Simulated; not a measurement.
# CH7AlClNSi: single points with varied inputs, part 2 of 2

Gaussian basis; the settings change from run to run. The steps go on from the part before.

## Step 6: RPBE/cc-pVTZ-DK

Set apart from the defaults: atoms shaken by 0.03 Å, high accuracy.

File in.yaml:

```yaml
crystal:
  periodic: [false, false, false]
  atoms:
    - {symbol: N, position_ang: [-1.187786, 0.592456, 1.983745]}
    - {symbol: Si, position_ang: [-0.171184, -0.322264, 1.052383]}
    - {symbol: C, position_ang: [0.591861, 0.406300, -0.417931]}
    - {symbol: Al, position_ang: [0.990724, -0.646885, -2.130503]}
    - {symbol: Cl, position_ang: [-0.782470, 0.996721, -1.675185]}
    - {symbol: H, position_ang: [-2.141848, 0.836574, 1.837464]}
    - {symbol: H, position_ang: [-0.806795, 1.366672, 2.576376]}
    - {symbol: H, position_ang: [1.032222, -0.771487, 1.884789]}
    - {symbol: H, position_ang: [-1.013480, -1.549217, 0.623775]}
    - {symbol: H, position_ang: [1.189166, 1.284069, -0.352479]}
    - {symbol: H, position_ang: [0.313257, -2.077635, -2.222037]}
    - {symbol: H, position_ang: [2.012482, -0.026857, -3.121622]}
basis:
  gaussian: {orbitals: cc-pVTZ-DK}
hamiltonian: {xc: {name: RPBE}}
accuracy: high
```

The run is started by

```
$ dft run in.yaml --threads 4 --pin off --events-out ev --progress --plain --max-ram 10444MiB
```

Output:

```text
Functional definition: RPBE
  name "RPBE"
  cite "Hammer, Hansen & Nørskov, Phys. Rev. B 59, 7413 (1999) doi:10.1103/PhysRevB.59.7413"
  cite "Perdew, Burke & Ernzerhof, Phys. Rev. Lett. 77, 3865 (1996) doi:10.1103/PhysRevLett.77.3865"
  parameter kappa = 0.804
  parameter beta = 0.06672455060314922
  exchange = rpbe_x(kappa = kappa, mu = beta*pi^2/3)
  correlation = pbe_c(beta = beta)
4657 factors; integrals over basis functions are off by at most 7.5e-9 eV
mean field evaluation 1: about -29689.9805 eV, gradient 8.8e1 eV
mean field evaluation 2: about -29600.9529 eV, gradient 1.6e2 eV
mean field evaluation 4: about -29705.5693 eV, gradient 2.0e1 eV
mean field evaluation 8: about -29706.6007 eV, gradient 5.4e-1 eV
mean field evaluation 16: about -29706.5953 eV, gradient 3.0e-4 eV
mean field -29706.59530105 eV, -1091.6972414600 hartree, gradient 3.2e-8 eV, S^2 0.000000; 0 other end points of the search recorded, 0 dependent functions left out
reference -29706.59530588 eV, -1091.6972416377 hartree; 32, 32 occupied and 228, 228 virtual orbitals, 4657 factors
Total energy: -29706.59530588 eV, -1091.6972416377 hartree
Relativity: scalar
```

Run time: 5 s. Hardware: 4 threads of AMD EPYC 9R05, shared host; peak memory 1.9 GiB.

## Step 7: r2SCAN50/6-31G*

File in.yaml:

```yaml
crystal:
  periodic: [false, false, false]
  atoms:
    - {symbol: N, position_ang: [-1.175702, 0.602894, 2.041599]}
    - {symbol: Si, position_ang: [-0.176152, -0.375552, 1.053636]}
    - {symbol: C, position_ang: [0.584985, 0.385967, -0.472639]}
    - {symbol: Al, position_ang: [0.991014, -0.633780, -2.107698]}
    - {symbol: Cl, position_ang: [-0.762630, 0.978532, -1.623575]}
    - {symbol: H, position_ang: [-2.139790, 0.759568, 1.798947]}
    - {symbol: H, position_ang: [-0.802007, 1.367034, 2.579533]}
    - {symbol: H, position_ang: [1.000487, -0.812417, 1.854233]}
    - {symbol: H, position_ang: [-1.001158, -1.524297, 0.606746]}
    - {symbol: H, position_ang: [1.203358, 1.265819, -0.291963]}
    - {symbol: H, position_ang: [0.347464, -2.069808, -2.263440]}
    - {symbol: H, position_ang: [2.007132, 0.000840, -3.141381]}
basis:
  gaussian: {orbitals: "6-31G*"}
hamiltonian: {xc: {name: r2SCAN50}}
```

Same command.

Output (excerpt; [...] marks lines left out):

```text
Functional definition: r2SCAN50
  name "r2SCAN50"
  cite "Bursch, Neugebauer, Ehlert & Grimme, J. Chem. Phys. 156, 134105 (2022) doi:10.1063/5.0086040"
  cite "Furness, Kaplan, Ning, Perdew & Sun, J. Phys. Chem. Lett. 11, 8208 (2020) doi:10.1021/acs.jpclett.0c02405"
  cite "Furness, Kaplan, Ning, Perdew & Sun, J. Phys. Chem. Lett. 11, 9248 (2020) doi:10.1021/acs.jpclett.0c03077"
  parent r2scan
[...]
1000 factors; integrals over basis functions are off by at most 5.8e-4 eV
[...]
mean field -29632.41957616 eV, -1088.9713338485 hartree, gradient 4.7e-5 eV, S^2 0.000000; 0 other end points of the search recorded, 0 dependent functions left out
reference -29632.41958478 eV, -1088.9713341654 hartree; 32, 32 occupied and 69, 69 virtual orbitals, 1000 factors
Total energy: -29632.41958478 eV, -1088.9713341654 hartree
```

Wall time 0.8 s (4 threads of AMD EPYC 9R05, shared host).

## Step 8: B3LYP/def2-SVPD

This run has D3(BJ) with three-body dispersion.

Changes to in.yaml since step 7:

```diff
@@ -16,3 +16,3 @@
 basis:
-  gaussian: {orbitals: "6-31G*"}
-hamiltonian: {xc: {name: r2SCAN50}}
+  gaussian: {orbitals: def2-SVPD}
+hamiltonian: {xc: {name: B3LYP}, dispersion: d3bjatm}
```

The command is unchanged.

Output (excerpt; [...] marks lines left out):

```text
Functional definition: B3LYP
  name "B3LYP"
  cite "Stephens, Devlin, Chabalowski & Frisch, J. Phys. Chem. 98, 11623 (1994) doi:10.1021/j100096a001"
  cite "Becke, Phys. Rev. A 38, 3098 (1988) doi:10.1103/PhysRevA.38.3098"
  cite "Lee, Yang & Parr, Phys. Rev. B 37, 785 (1988) doi:10.1103/PhysRevB.37.785"
  cite "Vosko, Wilk & Nusair, Can. J. Phys. 58, 1200 (1980) doi:10.1139/p80-159"
[...]
1543 factors; their error is unknown
[...]
mean field -29630.43121371 eV, -1088.8982628761 hartree, gradient 2.4e-5 eV, S^2 0.000000; 0 other end points of the search recorded, 0 dependent functions left out
reference -29630.43154800 eV, -1088.8982751613 hartree; 32, 32 occupied and 139, 139 virtual orbitals, 1543 factors
Total energy: -29630.99963541 eV, -1088.9191519884 hartree
```

Wall time 0.85 s (4 threads of AMD EPYC 9R05, shared host).

## Step 9: wPBEh/6-31G

This run has atoms shaken by 0.08 Å, a point charge of 1.00 e beside it.

File in.yaml:

```yaml
crystal:
  periodic: [false, false, false]
  atoms:
    - {symbol: N, position_ang: [-1.166596, 0.601345, 2.138173]}
    - {symbol: Si, position_ang: [-0.054315, -0.314539, 1.027279]}
    - {symbol: C, position_ang: [0.712879, 0.383740, -0.548669]}
    - {symbol: Al, position_ang: [0.912043, -0.653564, -2.249736]}
    - {symbol: Cl, position_ang: [-0.742613, 0.880378, -1.600198]}
    - {symbol: H, position_ang: [-2.088598, 0.715067, 1.853904]}
    - {symbol: H, position_ang: [-0.691519, 1.382342, 2.596583]}
    - {symbol: H, position_ang: [1.039012, -0.724437, 1.858066]}
    - {symbol: H, position_ang: [-1.045355, -1.325405, 0.626833]}
    - {symbol: H, position_ang: [1.304337, 1.337862, -0.179836]}
    - {symbol: H, position_ang: [0.478767, -2.130677, -2.299659]}
    - {symbol: H, position_ang: [1.980865, -0.124877, -3.087815]}
basis:
  gaussian: {orbitals: 6-31G, point_charges: [{charge: 1.00, position_ang: [6.078, 0.214, -0.936]}]}
hamiltonian: {xc: {name: wPBEh}}
```

Same command.

Output (excerpt; [...] marks lines left out):

```text
Functional definition: wPBEh
  name "wPBEh"
  cite "Heyd, Scuseria & Ernzerhof, J. Chem. Phys. 118, 8207 (2003) doi:10.1063/1.1564060"
  cite "Krukau, Vydrov, Izmaylov & Scuseria, J. Chem. Phys. 125, 224106 (2006) doi:10.1063/1.2404663"
  cite "Heyd & Scuseria, J. Chem. Phys. 120, 7274 (2004) doi:10.1063/1.1668634"
  cite "Ernzerhof & Perdew, J. Chem. Phys. 109, 3313 (1998) doi:10.1063/1.476928"
  cite "Perdew, Burke & Ernzerhof, Phys. Rev. Lett. 77, 3865 (1996) doi:10.1103/PhysRevLett.77.3865"
  parent pbe
[...]
901 factors; integrals over basis functions are off by at most 2.7e-4 eV
142 factors; integrals over basis functions are off by at most 3.0e-7 eV
[...]
mean field -29621.18098990 eV, -1088.5583234211 hartree, gradient 1.5e-5 eV, S^2 0.000000; 0 other end points of the search recorded, 0 dependent functions left out
reference -29621.18103820 eV, -1088.5583251962 hartree; 32, 32 occupied and 39, 39 virtual orbitals, 901 factors
Total energy: -29621.18103820 eV, -1088.5583251962 hartree
```

It took 0.45 s on 4 threads of AMD EPYC 9R05, shared host.

## Step 10: MP2/x2c-TZVPPall

Options: a point charge of 2.00 e beside it, correlated electrons set to all, the search for lower states set to off.

File in.yaml:

```yaml
crystal:
  periodic: [false, false, false]
  atoms:
    - {symbol: N, position_ang: [-1.175702, 0.602894, 2.041599]}
    - {symbol: Si, position_ang: [-0.176152, -0.375552, 1.053636]}
    - {symbol: C, position_ang: [0.584985, 0.385967, -0.472639]}
    - {symbol: Al, position_ang: [0.991014, -0.633780, -2.107698]}
    - {symbol: Cl, position_ang: [-0.762630, 0.978532, -1.623575]}
    - {symbol: H, position_ang: [-2.139790, 0.759568, 1.798947]}
    - {symbol: H, position_ang: [-0.802007, 1.367034, 2.579533]}
    - {symbol: H, position_ang: [1.000487, -0.812417, 1.854233]}
    - {symbol: H, position_ang: [-1.001158, -1.524297, 0.606746]}
    - {symbol: H, position_ang: [1.203358, 1.265819, -0.291963]}
    - {symbol: H, position_ang: [0.347464, -2.069808, -2.263440]}
    - {symbol: H, position_ang: [2.007132, 0.000840, -3.141381]}
basis:
  gaussian: {orbitals: x2c-TZVPPall, point_charges: [{charge: 2.00, position_ang: [6.102, -0.609, 0.073]}]}
hamiltonian: {xc: {name: HF}}
correlation: {method: mp2, electrons: all}
scf: {lower_state_search: off}
output: {forces: true}
```

The command is unchanged.

Output (excerpt; [...] marks lines left out):

```text
Functional definition: HF
  name "HF"
  cite "Fock, Z. Phys. 61, 126 (1930) doi:10.1007/BF01340294"
  parent pbe
[...]
1651 factors; integrals over basis functions are off by at most 1.0e-3 eV
[...]
mean field -29642.18711717 eV, -1089.3302843598 hartree, gradient 2.7e-6 eV, S^2 0.000000; 0 other end points of the search recorded, 0 dependent functions left out
reference -29642.18711717 eV, -1089.3302843598 hartree; 32, 32 occupied and 254, 254 virtual orbitals, 1651 factors
second order -35.49100842 eV of doubles, -0.00000000 eV of singles
[...]
Total energy: -29677.67812558 eV, -1090.6345548625 hartree
Relativity: scalar
Atom 0 at    -1.175702     0.602894     2.041599 Å, force     0.393360    -0.094168    -0.199619 eV/Å
Atom 1 at    -0.176152    -0.375552     1.053636 Å, force    -0.742421    -0.060230     0.264424 eV/Å
[...]
Atom 3 at     0.991014    -0.633780    -2.107698 Å, force    -0.803832    -0.073667    -0.327049 eV/Å
Atom 4 at    -0.762630     0.978532    -1.623575 Å, force     0.464049    -0.288198     0.153702 eV/Å
Atom 5 at    -2.139790     0.759568     1.798947 Å, force     0.021479    -0.035997     0.050396 eV/Å
Atom 6 at    -0.802007     1.367034     2.579533 Å, force    -0.106021    -0.040539    -0.016276 eV/Å
Atom 7 at     1.000487    -0.812417     1.854233 Å, force     0.040477     0.062199    -0.115702 eV/Å
Atom 8 at    -1.001158    -1.524297     0.606746 Å, force     0.279731     0.200899     0.042348 eV/Å
Atom 9 at     1.203358     1.265819    -0.291963 Å, force    -0.166706    -0.027398     0.050962 eV/Å
Atom 10 at     0.347464    -2.069808    -2.263440 Å, force     0.266116     0.205534     0.047397 eV/Å
Atom 11 at     2.007132     0.000840    -3.141381 Å, force     0.219421    -0.085729     0.219000 eV/Å
Dipole moment:    -0.630480     0.423648     0.255749 e Å
Checks for a lower state left out: starts, cluster_reference, orbital_swaps, neighbouring_geometries, increment
```

Wall time 6 s (4 threads of AMD EPYC 9R05, shared host); peak memory 0.98 GiB.

Largest force 0.871 eV/Å, dipole 3.85 D.

## Step 11: The runs in one table

```csv
level,charge,multiplicity,geometry,functions,energy (eV),time
B3LYP/6-31++G**,0,1,relaxed,149,-29639.952,1.6 s
B3LYP/cc-pVTZ,0,1,shaken,260,-29643.077,1.1 s
HSE06/def2-SVPD,0,1,relaxed,171,-29614.423,3.8 s
rPW86-PBE/aug-cc-pVDZ,0,3,scaled,190,-29662.671,11 s
RPBE/cc-pVTZ-DK,0,1,shaken,260,-29706.595,5 s
r2SCAN50/6-31G*,0,1,relaxed,101,-29632.420,0.8 s
B3LYP/def2-SVPD,0,1,relaxed,171,-29631.000,0.85 s
wPBEh/6-31G,0,1,"shaken, point charge",71,-29621.181,0.45 s
MP2/x2c-TZVPPall,0,1,"relaxed, point charge",286,-29677.678,6 s
```

## Step 12: What came out

The summary covers parts 1 to 2.

| quantity | value |
| --- | --- |
| runs | 9 |
| quickest | wPBEh/6-31G, 0.45 s |
| slowest | rPW86-PBE/aug-cc-pVDZ, 11 s |
| spread of total energies, same state and geometry | 25.5 eV |
| dipole, same state and geometry | 2.05 to 2.15 D |

**Reading.** rPW86-PBE/aug-cc-pVDZ took 24 times as long as wPBEh/6-31G. The jobs differ in tasks and options as well as level. The totals spread over 26 eV; they can't be compared across methods or bases. At the PBE0-D4/def2-TZVP geometry and in the same state, the sound runs without point charges leave forces up to 0.83 eV/Å (B3LYP/6-31++G**).
